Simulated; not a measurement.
# Ta2GeN4: from a guess to a relaxed structure, part 2 of 4

Where does this trial cell of Ta2GeN4 go when cell and atoms are let free?

DFT PBE, scalar-relativistic, plane waves, PAW. The steps go on from the part before.

**4. A loose first relaxation**

input.yaml

```yaml
crystal:
  lattice:
    - [5.31584568, 0.0, 0.0]
    - [0.0, 3.02819746, 0.0]
    - [-0.16934275, 0.0, 5.58612664]
  atoms:
    - { symbol: Ta, position: [0.5, 0.5, 0.5] }
    - { symbol: Ta, position: [0.0, 0.0, 0.0] }
    - { symbol: Ge, position: [0.5, 0.0, 0.0] }
    - { symbol: "N", position: [0.79092401, 0.5, 0.16280299] }
    - { symbol: "N", position: [0.20907599, 0.5, 0.83719701] }
    - { symbol: "N", position: [0.295008, 0.0, 0.334782] }
    - { symbol: "N", position: [0.704992, 0.0, 0.665218] }
basis:
  ecutwfc: 420
kpoints:
  mp_grid: { grid: [4, 6, 4] }
hamiltonian:
  xc: pbe
scf:
  occupations: { method: gaussian, width: 0.1 }
  lower_state_search: "off"
output:
  forces: true
  stress: true
  eigenvalues: true
relax:
  adjacent_minimum: "off"
  f_tol: 0.04
  max_steps: 70
  cell: { stress_tol: 0.4 }
```

On the command line:

```console
$ dft run input.yaml --threads 1 --pin off --max-ram 2560MiB --backend cpu --events-out ev --progress --plain --runs-dir out
```

The log of the run:

```text
Warning: RAYON_NUM_THREADS=1 ignored (pool sized by the plan → 1); use --threads N
Engine: dft, x86_64-unknown-linux-gnu
Pseudopotentials: kind: paw
Pseudopotential: Ta, paw, valence charge 13, recommended cutoff 420 eV (normal), Ta.paw
Pseudopotential: Ge, paw, valence charge 14, recommended cutoff 420 eV (normal), Ge.paw
Pseudopotential: N, paw, valence charge 5, recommended cutoff 420 eV (normal), N.paw
Functional definition: PBE
  parameter kappa = 0.804
  parameter beta = 0.06672455060314922
  exchange = pbe_x(kappa = kappa, mu = beta*pi^2/3)
  correlation = pbe_c(beta = beta)
Crystal: 7 atoms, lattice volume = 89.922 Å³
Basis set: ecut = 420 eV, 1757 PW (Γ), exchange–correlation on 72×48×80 points (8 copies of the dense FFT grid, shifted against one another)
Bands: 37, of which v1, the nominal top of the filled ones, is band 30 counted from 1 (29 counted from 0)
Symmetry: 4 space group operations
Space group: P2/m (ITA 10), of the structure as read, at distance tolerance 4.5e-5 Å
k-points: 40 of 96
Non-local potential: Ta, projectors of the file, l = 0: 3, l = 1: 2, l = 2: 2, l = 3: 1
Non-local potential: Ge, projectors of the file, l = 0: 2, l = 1: 2, l = 2: 3, l = 3: 1
Non-local potential: N, projectors of the file, l = 0: 2, l = 1: 2, l = 2: 1
PAW form: soft (Blöchl's): semilocal exchange-correlation on the pseudo side does not see the compensation charge
PAW one-centre angular grid: Ta, 590 points (default); XC on 64 Gauss nodes
PAW one-centre angular grid: Ge, 590 points (default); XC on 64 Gauss nodes
PAW one-centre angular grid: N, 110 points (default); XC on 64 Gauss nodes
Initial density: superposition of atomic densities (neutral atoms: chi_scale 0, normalization atom), corrected by the library's trained network
Initial wavefunctions: pseudopotential atomic-orbital guess
Functional: x = pbe(κ = 0.804, μ = 0.2195149727645171), c = pbe(β = 0.06672455060314922)
SCF iter   1: F=—  HF=-25696.357574 eV  |F-HF|=—  |Δ(HF+E_count)|=         —  Δρ=7.83e-3  dr2=4.78e-2  ethr=1.77e-3  ⟨swp⟩=6.4  Hψ=6217  notcnv=0
preconditioner: auto → LDOS  [metal: Δε(μ)=0.030 eV  Ē_g=13.106 eV  σ=0.100 eV  W_gap=0.17  n_scr=24 (ndim 8)  ℏωp=26.0 eV  f_vac=0.045  D(μ)=2.03/eV (n_scr^D=8)  β→1.0]
SCF iter   2: F=—  HF=-25696.357580 eV  |F-HF|=—  |Δ(HF+E_count)|=   6.48e-6  Δρ=5.40e-3  dr2=2.88e-2  ethr=7.96e-5  ⟨swp⟩=2.0  Hψ=2573  notcnv=0  defer=30
SCF iter   3: F=—  HF=-25696.351947 eV  |F-HF|=—  |Δ(HF+E_count)|=   5.63e-3  Δρ=8.64e-4  dr2=6.34e-4  ethr=4.80e-5  ⟨swp⟩=2.0  Hψ=2079  notcnv=0  defer=30
SCF iter   4: F=—  HF=-25696.351902 eV  |F-HF|=—  |Δ(HF+E_count)|=   4.48e-5  Δρ=1.47e-4  dr2=1.59e-5  ethr=1.06e-6  ⟨swp⟩=2.0  Hψ=2096  notcnv=0  defer=30
SCF iter   5: F=—  HF=-25696.351941 eV  |F-HF|=—  |Δ(HF+E_count)|=   3.93e-5  Δρ=5.23e-5  dr2=2.20e-6  ethr=2.66e-8  ⟨swp⟩=2.0  Hψ=2319  notcnv=0  defer=26
SCF iter   6: F=-25696.351941 eV  HF=-25696.351941 eV  |F-HF|=8.92e-8  |Δ(HF+E_count)|=   2.38e-7  Δρ=1.17e-5  dr2=8.03e-8  ethr=1.67e-10  ⟨swp⟩=8.9  Hψ=7483  notcnv=0
SCF 1 converged in 6 iterations: F = -25696.351941 eV  dr2 = 8.03e-8
relax step   1: F+E_penalty+E_count = -25696.35194145 eV  Δ(F+E_penalty+E_count) = +0.000e0 eV  max|allowed force component| = 1.241e0 eV/Å  Δτ_max = 0.0000 Å  P = -4.263 GPa  Ω = 89.922 Å³  (6 SCF iters, dr2 threshold 1.00e-7 eV, accepted)
Crystal: 7 atoms, lattice volume = 84.596 Å³
Basis set: ecut = 420 eV, 1655 PW (Γ), exchange–correlation on 72×48×80 points (8 copies of the dense FFT grid, shifted against one another)
Initial density: handed on by an earlier stage of this run
Initial wavefunctions: those handed on with the density
iter 1 solved again at ethr=3.56e-4 eV; its pass at ethr=3.10e-3 eV (dr2=2.14e-1 eV) is discarded
SCF iter   1: F=—  HF=-25697.052457 eV  |F-HF|=—  |Δ(HF+E_count)|=         —  Δρ=1.65e-2  dr2=2.16e-1  ethr=3.56e-4  ⟨swp⟩=1.1  Hψ=9104  notcnv=0
preconditioner: auto → LDOS  [metal: Δε(μ)=0.043 eV  Ē_g=13.422 eV  σ=0.100 eV  W_gap=0.24  n_scr=22 (ndim 8)  ℏωp=26.8 eV  f_vac=0.024  D(μ)=1.44/eV (n_scr^D=8)  β→1.0]
SCF iter   2: F=—  HF=-25697.027985 eV  |F-HF|=—  |Δ(HF+E_count)|=   2.45e-2  Δρ=1.34e-2  dr2=1.62e-1  ethr=3.56e-4  ⟨swp⟩=2.5  Hψ=2939  notcnv=0
SCF iter   3: F=—  HF=-25696.988829 eV  |F-HF|=—  |Δ(HF+E_count)|=   3.92e-2  Δρ=2.98e-3  dr2=8.49e-3  ethr=2.69e-4  ⟨swp⟩=2.0  Hψ=2434  notcnv=0  defer=12
SCF iter   4: F=—  HF=-25696.987386 eV  |F-HF|=—  |Δ(HF+E_count)|=   1.44e-3  Δρ=5.46e-4  dr2=2.63e-4  ethr=1.41e-5  ⟨swp⟩=2.0  Hψ=2161  notcnv=0  defer=12
SCF iter   5: F=—  HF=-25696.987408 eV  |F-HF|=—  |Δ(HF+E_count)|=   2.24e-5  Δρ=1.96e-4  dr2=2.96e-5  ethr=4.39e-7  ⟨swp⟩=2.0  Hψ=2101  notcnv=0  defer=12
SCF iter   6: F=—  HF=-25696.987411 eV  |F-HF|=—  |Δ(HF+E_count)|=   2.39e-6  Δρ=4.08e-5  dr2=9.97e-7  ethr=4.93e-8  ⟨swp⟩=2.0  Hψ=2025  notcnv=0  defer=12
SCF iter   7: F=-25696.987412 eV  HF=-25696.987412 eV  |F-HF|=8.51e-8  |Δ(HF+E_count)|=   1.22e-6  Δρ=1.13e-5  dr2=5.37e-8  ethr=1.17e-9  ⟨swp⟩=8.5  Hψ=6275  notcnv=0
SCF 2 converged in 7 iterations: F = -25696.987412 eV  dr2 = 5.37e-8
relax step   2: F+E_penalty+E_count = -25696.98741196 eV  Δ(F+E_penalty+E_count) = -6.355e-1 eV  max|allowed force component| = 1.079e0 eV/Å  Δτ_max = 0.0873 Å  P = +0.404 GPa  Ω = 84.596 Å³  energy of the carried Pulay correction = +1.468e-2 eV  (7 SCF iters, dr2 threshold 7.00e-7 eV, accepted)
Crystal: 7 atoms, lattice volume = 82.595 Å³
Basis set: ecut = 420 eV, 1611 PW (Γ), exchange–correlation on 72×48×80 points (8 copies of the dense FFT grid, shifted against one another)
iter 1 solved again at ethr=7.22e-4 eV; its pass at ethr=3.10e-3 eV (dr2=4.33e-1 eV) is discarded
SCF iter   1: F=—  HF=-25697.127779 eV  |F-HF|=—  |Δ(HF+E_count)|=         —  Δρ=2.52e-2  dr2=4.34e-1  ethr=7.22e-4  ⟨swp⟩=1.1  Hψ=9558  notcnv=0
preconditioner: auto → LDOS  [metal: Δε(μ)=0.013 eV  Ē_g=13.693 eV  σ=0.100 eV  W_gap=0.07  n_scr=22 (ndim 8)  ℏωp=27.1 eV  f_vac=0.030  D(μ)=1.71/eV (n_scr^D=8)  β→1.0]
SCF iter   2: F=—  HF=-25697.063341 eV  |F-HF|=—  |Δ(HF+E_count)|=   6.44e-2  Δρ=1.47e-2  dr2=1.88e-1  ethr=7.22e-4  ⟨swp⟩=2.7  Hψ=2747  notcnv=0
SCF iter   3: F=—  HF=-25697.012394 eV  |F-HF|=—  |Δ(HF+E_count)|=   5.09e-2  Δρ=3.25e-3  dr2=9.28e-3  ethr=3.13e-4  ⟨swp⟩=2.0  Hψ=2504  notcnv=0  defer=27
SCF iter   4: F=—  HF=-25697.010618 eV  |F-HF|=—  |Δ(HF+E_count)|=   1.78e-3  Δρ=6.17e-4  dr2=2.69e-4  ethr=1.55e-5  ⟨swp⟩=2.0  Hψ=2153  notcnv=0  defer=28
SCF iter   5: F=—  HF=-25697.010612 eV  |F-HF|=—  |Δ(HF+E_count)|=   5.59e-6  Δρ=1.45e-4  dr2=1.61e-5  ethr=4.48e-7  ⟨swp⟩=2.0  Hψ=2095  notcnv=0  defer=28
SCF iter   6: F=—  HF=-25697.010615 eV  |F-HF|=—  |Δ(HF+E_count)|=   2.80e-6  Δρ=4.12e-5  dr2=8.00e-7  ethr=2.68e-8  ⟨swp⟩=2.0  Hψ=2043  notcnv=0  defer=28
SCF iter   7: F=-25697.010616 eV  HF=-25697.010616 eV  |F-HF|=4.68e-9  |Δ(HF+E_count)|=   1.04e-6  Δρ=1.25e-5  dr2=1.06e-7  ethr=1.17e-9  ⟨swp⟩=9.9  Hψ=6403  notcnv=0
SCF 3 converged in 7 iterations: F = -25697.010616 eV  dr2 = 1.06e-7
relax step   3: F+E_penalty+E_count = -25697.01061590 eV  Δ(F+E_penalty+E_count) = -2.320e-2 eV  max|allowed force component| = 1.465e0 eV/Å  Δτ_max = 0.1910 Å  P = +3.224 GPa  Ω = 82.595 Å³  energy of the carried Pulay correction = +2.043e-2 eV  (7 SCF iters, dr2 threshold 7.00e-7 eV, accepted)
[... 11 lines left out ...]
relax step   4: F+E_penalty+E_count = -25697.26246042 eV  Δ(F+E_penalty+E_count) = -2.518e-1 eV  max|allowed force component| = 2.429e-1 eV/Å  Δτ_max = 0.0760 Å  P = -5.556 GPa  Ω = 85.380 Å³  energy of the carried Pulay correction = +1.246e-2 eV  (6 SCF iters, dr2 threshold 7.00e-7 eV, accepted)
[... 11 lines left out ...]
relax step   5: F+E_penalty+E_count = -25697.32307356 eV  Δ(F+E_penalty+E_count) = -6.061e-2 eV  max|allowed force component| = 2.720e-1 eV/Å  Δτ_max = 0.0440 Å  P = +1.464 GPa  Ω = 82.322 Å³  energy of the carried Pulay correction = +2.122e-2 eV  (6 SCF iters, dr2 threshold 7.00e-7 eV, accepted)
[... 11 lines left out ...]
relax step   6: F+E_penalty+E_count = -25697.33954560 eV  Δ(F+E_penalty+E_count) = -1.647e-2 eV  max|allowed force component| = 3.167e-1 eV/Å  Δτ_max = 0.0576 Å  P = -0.474 GPa  Ω = 83.296 Å³  energy of the carried Pulay correction = +1.840e-2 eV  (6 SCF iters, dr2 threshold 7.00e-7 eV, accepted)
[... 9 lines left out ...]
relax step   7: F+E_penalty+E_count = -25697.35580364 eV  Δ(F+E_penalty+E_count) = -1.626e-2 eV  max|allowed force component| = 7.071e-2 eV/Å  Δτ_max = 0.0282 Å  P = -0.137 GPa  Ω = 82.864 Å³  energy of the carried Pulay correction = +1.965e-2 eV  (5 SCF iters, dr2 threshold 7.00e-7 eV, accepted)
[... 10 lines left out ...]
relax step   8: F+E_penalty+E_count = -25697.35782063 eV  Δ(F+E_penalty+E_count) = -2.017e-3 eV  max|allowed force component| = 4.204e-2 eV/Å  Δτ_max = 0.0116 Å  P = -0.009 GPa  Ω = 82.778 Å³  energy of the carried Pulay correction = +1.990e-2 eV  (5 SCF iters, dr2 threshold 7.00e-7 eV, accepted)
[... 8 lines left out ...]
relax step   9: F+E_penalty+E_count = -25697.35807921 eV  Δ(F+E_penalty+E_count) = -2.586e-4 eV  max|allowed force component| = 6.079e-3 eV/Å  Δτ_max = 0.0032 Å  P = -0.014 GPa  Ω = 82.768 Å³  energy of the carried Pulay correction = +1.993e-2 eV  (4 SCF iters, dr2 threshold 1.10e-7 eV, accepted)
Basis set: ecut = 420 eV, 1603 PW (Γ), exchange–correlation on 72×48×72 points (8 copies of the dense FFT grid, shifted against one another)
Initial wavefunctions: pseudopotential atomic-orbital guess (no wavefunctions were taken with the density)
iter 1 solved again at ethr=7.78e-8 eV; its pass at ethr=3.10e-3 eV (dr2=4.67e-5 eV) is discarded
SCF iter   1: F=—  HF=-25697.344763 eV  |F-HF|=—  |Δ(HF+E_count)|=         —  Δρ=3.63e-4  dr2=1.59e-5  ethr=7.78e-8  ⟨swp⟩=4.0  Hψ=10553  notcnv=0
preconditioner: auto → LDOS  [metal: Δε(μ)=0.035 eV  Ē_g=13.801 eV  σ=0.100 eV  W_gap=0.19  n_scr=22 (ndim 8)  ℏωp=27.1 eV  f_vac=0.045  D(μ)=2.02/eV (n_scr^D=10)  β→1.0]
SCF iter   2: F=—  HF=-25697.344806 eV  |F-HF|=—  |Δ(HF+E_count)|=   4.31e-5  Δρ=1.39e-4  dr2=1.36e-5  ethr=2.65e-8  ⟨swp⟩=2.0  Hψ=2366  notcnv=0
SCF iter   3: F=—  HF=-25697.344798 eV  |F-HF|=—  |Δ(HF+E_count)|=   7.44e-6  Δρ=4.30e-5  dr2=1.38e-6  ethr=2.27e-8  ⟨swp⟩=2.0  Hψ=2359  notcnv=0
SCF iter   4: F=—  HF=-25697.344802 eV  |F-HF|=—  |Δ(HF+E_count)|=   3.11e-6  Δρ=1.02e-5  dr2=7.53e-8  ethr=2.30e-9  ⟨swp⟩=2.0  Hψ=2350  notcnv=0
SCF iter   5: F=-25697.344801 eV  HF=-25697.344801 eV  |F-HF|=3.64e-12  |Δ(HF+E_count)|=   1.18e-8  Δρ=1.34e-6  dr2=7.96e-10  ethr=7.47e-12  ⟨swp⟩=5.4  Hψ=6775  notcnv=0
SCF 10 converged in 5 iterations: F = -25697.344801 eV  dr2 = 7.96e-10
relax step  10: F+E_penalty+E_count = -25697.34480150 eV  Δ(F+E_penalty+E_count) = +1.328e-2 eV  max|allowed force component| = 6.284e-3 eV/Å  Δτ_max = 0.0000 Å  P = -0.267 GPa  Ω = 82.768 Å³  stress off target by 3.05e-1 GPa  SCF on the basis re-selected at this cell (its energy is not comparable with the rows above)  (5 SCF iters)
basis re-selected at this cell: Δ(F+E_penalty+E_count) = +1.328e-2 eV, ΔP = -0.253 GPa vs the last step (what re-selecting the basis moved, of the pressure what is left beyond the Pulay correction that the steps carried, after the strain that the cell walked since its last selection, with what the two solves' SCF thresholds leave and, on support functions, any second-order correction that the steps lacked; it is no measure of the basis error at this ecutwfc). The dense FFT grid was sized anew with the basis: this SCF ran on 36×24×36 points, the steps before it on 36×24×40, so part of this shift can come from that change (see relax.cell in the input reference). This SCF's stress stands 3.05e-1 GPa from its target on what of the cell is left free (relax.cell.stress_tol is 4.00e-1 GPa) and its largest allowed force component is 6.28e-3 eV/Å (relax.f_tol is 4.00e-2 eV/Å): within both
SCF converged after 5 iterations
Free energy (F): -25697.344801 eV
Harris-Foulkes:  -25697.344801 eV  (|F-HF|=3.64e-12)
Internal energy: -25697.334697 eV  (E = F + TS)
E sigma→0 (E₀):  -25697.339749 eV
Entropy (-TS):   -0.010104 eV (-1.443 meV/atom)
Fermi energy:    14.521578 eV
--- Per-component energies (eV) ---
  E_band       = -345.925389
  E_kinetic    = 1362.610473
  E_local      = -4796.642680  (includes V_loc(G=0)·N_el)
  E_nonlocal   = 632.361424
  E_hartree    = 1926.309310
  E_xc         = -752.499210
  E_vxc        = -778.026274  (∫ρ·V_xc dr)
  E_paw        = -19324.092835  (= ΣΔE_a)
  E_vpaw       = -618.848079  (= ΣTr[D̂ρ^β])
  E_aug_tail   = 0.001003  (compensation charges beyond the density's cutoff)
  E_ewald      = -4745.382183
  E_smearing   = -0.010104  (= −TS)
  E_closure    = 0.000000  (closes the sum)
  Σ components = -25697.344801   (vs F -25697.344801, Δ=0.00e0)
--- Forces (eV/Å), atoms counted from 1 ---
  atom   1  Ta     0.00000000     0.00000000    -0.00000000
  atom   2  Ta    -0.00000000     0.00000000    -0.00000000
  atom   3  Ge     0.00000000     0.00000000     0.00000000
  atom   4  N     -0.00609673    -0.00000000    -0.00075903
  atom   5  N      0.00609673     0.00000000     0.00075903
  atom   6  N      0.00628418    -0.00000000     0.00353076
  atom   7  N     -0.00628418     0.00000000    -0.00353076
  max |Σ_I F_I| component: 8.67e-19 eV/Å
--- Stress (GPa, compression-positive) ---
       -0.277291       0.000000      -0.017118
        0.000000      -0.230060       0.000000
       -0.017118       0.000000      -0.294946
  P = ⅓ Tr σ = -0.2674 GPa (-2.674 kbar)
--- Band table (eV; the first three rows and the last of 40) ---
  k-point 0: bands = ["-54.7503", "-54.6821", "-21.4979", "-21.2867", "-21.2235", "-21.2117", "-20.9591", "-20.9436", "-11.6023", "-11.5489", "-11.5253", "-11.5168", "-11.4673", "-3.8204", "-0.6751", "-0.5691", "-0.2786", "4.8242", "6.5439", "8.1034", "8.5686", "9.8092", "10.1312", "10.3206", "10.6231", "11.7863", "12.3258", "12.4877", "12.4926", "12.9670", "13.9890", "14.8186", "15.1789", "15.9415", "16.1957", "18.1031", "18.2102"]
  k-point 1: bands = ["-54.7503", "-54.6821", "-21.4937", "-21.2825", "-21.2289", "-21.2168", "-20.9569", "-20.9459", "-11.6013", "-11.5480", "-11.5250", "-11.5161", "-11.4670", "-3.5906", "-1.1912", "-0.6769", "-0.1021", "5.1849", "7.0582", "8.0053", "8.4477", "9.6419", "9.9208", "10.3836", "10.8720", "11.0659", "11.6736", "12.0178", "12.5137", "12.8588", "14.5522", "15.2643", "15.8290", "16.3597", "16.6055", "17.9766", "18.5608"]
  k-point 2: bands = ["-54.7503", "-54.6821", "-21.4893", "-21.2774", "-21.2354", "-21.2219", "-20.9514", "-20.9514", "-11.6004", "-11.5471", "-11.5248", "-11.5153", "-11.4668", "-3.2601", "-1.7328", "-0.7627", "0.0037", "5.5769", "7.4414", "8.0715", "8.6833", "9.5116", "9.6257", "9.8473", "10.4759", "11.1412", "11.5311", "11.6477", "12.0370", "13.1965", "14.9064", "15.3306", "16.7666", "17.0318", "17.1027", "17.4886", "18.6581"]
  k-point 39: bands = ["-54.7236", "-54.6535", "-21.5448", "-21.4764", "-21.4391", "-21.1954", "-21.1625", "-21.1378", "-11.6053", "-11.5486", "-11.5017", "-11.4943", "-11.4734", "-1.1466", "-1.1233", "-0.5369", "-0.0235", "4.4917", "6.1694", "7.3237", "7.7157", "9.4417", "9.5995", "9.7750", "9.8711", "9.9188", "11.5577", "11.6827", "11.7784", "13.5833", "14.9124", "15.0238", "15.4118", "17.4001", "17.9521", "18.4669", "19.1752"]
--- Relaxed structure (9 steps of the walk, 9 accepted, 1 SCFs on fresh bases) ---
  F+E_penalty+E_count = -25697.34480150 eV   max|allowed force component| = 6.284e-3 eV/Å   (the final SCF, on the basis selected at the relaxed cell)
  cell:  # Å, volume = 82.7675 Å³
    - [5.148401569801732, -1.3960977797773076e-17, -0.06287465440777858]
    - [-7.952939203143463e-18, 3.008466275100458, -2.908281556936506e-17]
    - [-0.23008009177245858, -5.3204429483602374e-17, 5.346515191203188]
  atoms:
    - { symbol: Ta, position: [0.5, 0.5, 0.5] }
    - { symbol: Ta, position: [5.354171642317928e-19, -1.453711538074807e-34, 7.098088687090928e-19] }
    - { symbol: Ge, position: [0.5, -1.6851887013388314e-34, 8.673617379884035e-19] }
    - { symbol: N, position: [0.7378384809932058, 0.5, 0.1749539736183773] }
    - { symbol: N, position: [0.2621615190067941, 0.5, 0.8250460263816228] }
    - { symbol: N, position: [0.28377608805388654, -1.3065294822071514e-17, 0.30288481168543585] }
    - { symbol: N, position: [0.7162239119461132, 1.3065294822071516e-17, 0.6971151883145643] }
```

Run time: 55 s. Hardware: 1 thread of Intel Xeon Platinum 8488C (Sapphire Rapids), shared host; peak memory 0.48 GiB.

Relaxation path:

```
step  E - E(step 1) (eV/cell)  largest force component (eV/Å)  pressure (GPa)  volume (Å³)
   1                   0.0000                          1.2413           -4.26        89.92
   2                  -0.6355                          1.0793            0.40        84.60
   3                  -0.6587                          1.4648            3.22        82.59
   4                  -0.9105                          0.2429           -5.56        85.38
   5                  -0.9711                          0.2720            1.46        82.32
   6                  -0.9876                          0.3167           -0.47        83.30
   7                  -1.0039                          0.0707           -0.14        82.86
   8                  -1.0059                          0.0420           -0.01        82.78
   9                  -1.0061                          0.0061           -0.01        82.77
  10                  -0.9929                          0.0063           -0.27        82.77
```

Step 1 is the start. Step 10 repeats the geometry before it on a plane-wave basis chosen anew for that cell, so its energy need not be comparable with the rows above.

|  | before | after | change |
| --- | --- | --- | --- |
| a (Å) | 5.316 | 5.149 | -3.1 % |
| b (Å) | 3.028 | 3.008 | -0.7 % |
| c (Å) | 5.589 | 5.351 | -4.2 % |
| β (°) | 91.74 | 93.16 | +1.6 % |
| volume (Å³/atom) | 12.85 | 11.82 | -8.0 % |
| shortest distance (Å) | 2.067 | 2.016 | -2.4 % |
| space group (0.01 Å) | P2/m | P2/m | same |

Forces and stress were held to the start's 4 operations: a distortion of lower symmetry was not tested.

**5. Spin check on a coarse mesh**

input.yaml

```yaml
crystal:
  lattice:
    - [5.1487854826, 0.0, 0.0]
    - [0.0, 3.0084662751, 0.0]
    - [-0.2953521769, 0.0, 5.3433069002]
  atoms:
    - { symbol: Ta, position: [0.5, 0.5, 0.5], spin: 1.0 }
    - { symbol: Ta, position: [0.0, 0.0, 0.0], spin: 1.0 }
    - { symbol: Ge, position: [0.5, 0.0, 0.0] }
    - { symbol: "N", position: [0.737838481, 0.5, 0.1749539736] }
    - { symbol: "N", position: [0.262161519, 0.5, 0.8250460264] }
    - { symbol: "N", position: [0.2837760881, 0.0, 0.3028848117] }
    - { symbol: "N", position: [0.7162239119, 0.0, 0.6971151883] }
basis:
  ecutwfc: 420
kpoints:
  mp_grid: { grid: [4, 6, 4] }
hamiltonian:
  xc: pbe
scf:
  occupations: { method: gaussian, width: 0.1 }
  lower_state_search: "off"
output:
  forces: true
  stress: true
  eigenvalues: true
  populations: true
magnetization:
  spin_polarized: true
```

On the command line:

```console
$ dft run input.yaml --threads 1 --pin off --max-ram 2560MiB --backend cpu --events-out ev --progress --plain --runs-dir out
```

The log of the run (excerpt; [...] marks lines left out):

```text
[...]
SCF converged after 17 iterations
Magnetization: -0.0000 μB (30.0000 up, 30.0000 down)
Absolute magnetization: 0.0000 μB (∫|ρ↑−ρ↓|, with the PAW one-centre terms)
Spin contamination: 0.0000 ħ² per cell (⟨S²⟩ above its minimum at these occupations)
[...]
Free energy (F): -25697.344801 eV
[...]
E sigma→0 (E₀):  -25697.339749 eV
Entropy (-TS):   -0.010104 eV (-1.443 meV/atom)
Fermi energy:    14.521578 eV
[...]
       -0.016892       0.000000      -0.295441
  P = ⅓ Tr σ = -0.2675 GPa (-2.675 kbar)
--- Band table (eV; the first three rows and the last of 80) ---
[...]
--- Löwdin populations: 7 sites ---
  site symbol       q [e]    m [muB]
     0     Ta     11.7172    -0.0000
     1     Ta     11.8976     0.0000
     2     Ge     12.9912     0.0000
     3      N      5.7848    -0.0000
     4      N      5.7848    -0.0000
     5      N      5.7758     0.0000
     6      N      5.7758     0.0000
  spilling = 0.004543 (of n_electrons = 60.000000)
```

Run time: 20 s. Hardware: 1 thread of Intel Xeon Platinum 8488C (Sapphire Rapids), shared host; peak memory 0.52 GiB.

Per atom:

| atom | Löwdin electrons |
| --- | --- |
| Ta1 | 11.72 |
| Ta2 | 11.90 |
| Ge3 | 12.99 |
| N4 | 5.79 |
| N5 | 5.79 |
| N6 | 5.78 |
| N7 | 5.78 |

The Löwdin counts miss 0.27 of the 60 electrons, which the atomic orbitals do not span, so they are no charges.

The same cell is solved with trial moments on Ta. The largest site moment that stays is 0.00 μB and the cell's total 0.00 μB. The workflow keeps spin only above 0.25 μB on a site, so the next run goes without spin.

[end of part 2 of 4]
